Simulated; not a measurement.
# Ge2W under changes of volume

One of the cells (15.049 Å³/atom); the others are scaled copies at fixed shape and fractional positions:

```
W Ge
1.0
    -1.66000    1.66000    4.09600
     1.66000   -1.66000    4.09600
     1.66000    1.66000   -4.09600
W Ge
1 2
Cartesian
  0.0000 0.0000 0.0000
  0.0000 0.0000 5.4616
  0.0000 0.0000 2.7304
```

```yaml
Program: an electronic-structure code
Functional: LDA
Potentials_or_basis: built-in PAW
Cutoff: "420 eV (not typed: the program's choice for these potentials)"
k_mesh: 11 × 11 × 11
Occupations: fermi-dirac, width 0.05 eV
Spin: no spin polarisation
```

```tsv
volume (Å³/atom)	energy over the lowest point (meV/atom)	pressure (GPa)	largest force (eV/Å)
14.146	?	?	?
14.447	0.00	1.8	0.605
14.748	0.70	-2.4	0.634
15.049	8.80	-6.1	0.660
15.350	23.47	-9.4	0.684
15.651	43.98	-12.3	0.705
15.952	69.64	-14.9	0.724
```

**Question.** What does the run at 14.146 Å³/atom give?

**Answer.** Energy over the lowest point 7.62 meV/atom; pressure 6.5 GPa; largest force 0.573 eV/Å.

Worked out: A Birch-Murnaghan fit of order 3 (a polynomial in V^(-2/3)) to the other rows has its minimum at 14.57 Å³/atom with B0 = V·E''(V) = 205 GPa and B' = 4.8 at fixed shape and positions, which overstates the stiffness. It gives 7.66 meV/atom at 14.146 Å³/atom, against the run's 7.62, and -dE/dV = 6.5 GPa, against 6.5.

Energies are extrapolated to zero smearing.

Caveats: the cell's inner coordinates are idealised or old, which leaves forces on the atoms; the PAW data sets come from PBE, with cores solved anew for the run's functional, which leaves a small shift of forces and pressure.

Timing: 7 timed runs behind this (LDA single point; inputs of 3 atoms) took 5 to 9.5 s of wall time each (median 5.8 s), on one thread of Intel Xeon at 2.3 GHz. Launch command: `dft run input.yaml --threads 1 --pin off --max-ram 3584MiB --backend cpu --events-out ev --progress --plain --runs-dir out`. The hosts were shared with other jobs. The program was a development build.
